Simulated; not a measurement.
# Ionising iodine step by step, I to I⁹⁺

Wanted: the ionisation ladder of iodine and its errors against NIST. Each value is a difference of total energies (Δ-SCF).

Method: scalar-relativistic Kohn-Sham, LDA (Slater exchange, Perdew-Wang correlation), spin-unpolarised, spherical densities, finite nucleus. Code: a radial shooting solver on a logarithmic mesh, Libxc functionals.

### Step 1. The atom as given

```
element             : iodine (Z = 53)
charges             : 0 to 9
first configuration : [Kr] 4d10 5s2 5p5
last configuration  : [Kr] 4d8
```

The outer shells:

I
```
[Kr] core
4d [↑↓][↑↓][↑↓][↑↓][↑↓]
5s [↑↓]
5p [↑↓][↑↓][↑ ]
```

I⁹⁺
```
[Kr] core
4d [↑↓][↑↓][↑↓][↑ ][↑ ]
```

### Step 2. I, [Kr] 4d10 5s2 5p5

Input:

```text
Z 53
configuration [Kr] 4d10 5s2 5p5
relativity scalar-relativistic
functional lda,pw
spin unpolarised
nucleus finite rms 4.75 fm
c 137.035999084
```

### Step 3. I⁺, [Kr] 4d10 5s2 5p4

Input:

```text
Z 53
configuration [Kr] 4d10 5s2 5p4
relativity scalar-relativistic
functional lda,pw
spin unpolarised
nucleus finite rms 4.75 fm
c 137.035999084
```

### Step 4. I²⁺, [Kr] 4d10 5s2 5p3

Input:

```text
Z 53
configuration [Kr] 4d10 5s2 5p3 6s0 4f0
relativity scalar-relativistic
functional lda,pw
spin unpolarised
nucleus finite rms 4.75 fm
c 137.035999084
```

### Step 5. I³⁺, [Kr] 4d10 5s2 5p2

Input:

```text
Z 53
configuration [Kr] 4d10 5s2 5p2
relativity scalar-relativistic
functional lda,pw
spin unpolarised
nucleus finite rms 4.75 fm
c 137.035999084
```

### Step 6. I⁴⁺, [Kr] 4d10 5s2 5p1

Input:

```text
Z 53
configuration [Kr] 4d10 5s2 5p1
relativity scalar-relativistic
functional lda,pw
spin unpolarised
nucleus finite rms 4.75 fm
c 137.035999084
```

### Step 7. I⁵⁺, [Kr] 4d10 5s2

Input:

```text
Z 53
configuration [Kr] 4d10 5s2 5p0 6s0
relativity scalar-relativistic
functional lda,pw
spin unpolarised
nucleus finite rms 4.75 fm
c 137.035999084
```

### Step 8. I⁶⁺, [Kr] 4d10 5s1

Input:

```text
Z 53
configuration [Kr] 4d10 5s1
relativity scalar-relativistic
functional lda,pw
spin unpolarised
nucleus finite rms 4.75 fm
c 137.035999084
```

### Step 9. I⁷⁺, [Kr] 4d10

Changes since step 8:

```diff
@@ -1,3 +1,3 @@
 Z 53
-configuration [Kr] 4d10 5s1
+configuration [Kr] 4d10 5s0 5p0
 relativity scalar-relativistic
```

### Step 10. I⁸⁺, [Kr] 4d9

Input:

```text
Z 53
configuration [Kr] 4d9
relativity scalar-relativistic
functional lda,pw
spin unpolarised
nucleus finite rms 4.75 fm
c 137.035999084
```

### Step 11. I⁹⁺, [Kr] 4d8

Changes since step 10:

```diff
@@ -1,3 +1,3 @@
 Z 53
-configuration [Kr] 4d9
+configuration [Kr] 4d8
 relativity scalar-relativistic
```

What does the calculation give? Wanted: for each run, species; configuration; Δ-SCF; −ε(HOMO); NIST; error.

As calculated:

```csv
species,configuration,Δ-SCF (eV),−ε(HOMO) (eV),NIST (eV),error (%)
I,[Kr] 4d10 5s2 5p5,11.300,7.239,10.451 (exp.),+8.1
I⁺,[Kr] 4d10 5s2 5p4,20.060,15.537,19.131 (exp.),+4.9
I²⁺,[Kr] 4d10 5s2 5p3,29.611,24.725,29.57 (exp.),+0.1
I³⁺,[Kr] 4d10 5s2 5p2,39.799,34.619,40.36 (exp.),-1.4
I⁴⁺,[Kr] 4d10 5s2 5p1,50.497,45.087,51.52 (exp.),-2.0
I⁵⁺,[Kr] 4d10 5s2,75.901,69.582,74.4 (semi-emp.),+2.0
I⁶⁺,[Kr] 4d10 5s1,88.675,82.294,87.6 (semi-emp.),+1.2
I⁷⁺,[Kr] 4d10,151.56,139.97,150.8 (exp.),+0.5
I⁸⁺,[Kr] 4d9,175.38,163.37,171 (theory),+2.6
```

In words: Reference values: NIST Atomic Spectra Database (exp. measured, semi-emp. semi-empirical, theory a theoretical value adopted there). The steepest step, after dividing by the final charge, comes at I⁷⁺ in [Kr] 4d10, where the value goes from 88.675 to 151.56 eV. There the highest level belongs to another shell. Against the measured or semi-empirical entries the Δ-SCF values err by +1.7 % on average (signed), at worst +8.1 % (I). Minus the highest eigenvalue gives 64 to 93 % of the Δ-SCF value along the ladder. Spin polarisation and multiplet splitting are left out, so open shells lie too high by an amount that depends on their filling. Spin-orbit splitting is averaged out at the scalar-relativistic level.

**Sources of the measured values.**

From NIST Atomic Spectra Database: ionisation energy of I 10.4512 eV; ionisation energy of I⁺ 19.1313 eV; ionisation energy of I²⁺ 29.57 ± 0.025 eV; ionisation energy of I³⁺ 40.357 ± 0.025 eV; ionisation energy of I⁴⁺ 51.52 ± 0.04 eV; ionisation energy of I⁷⁺ 150.81 ± 0.1 eV.

Timing: 10 timed runs behind this took 0.1 to 3.6 s of wall time each (median 0.11 s), on one thread (processor not recorded).
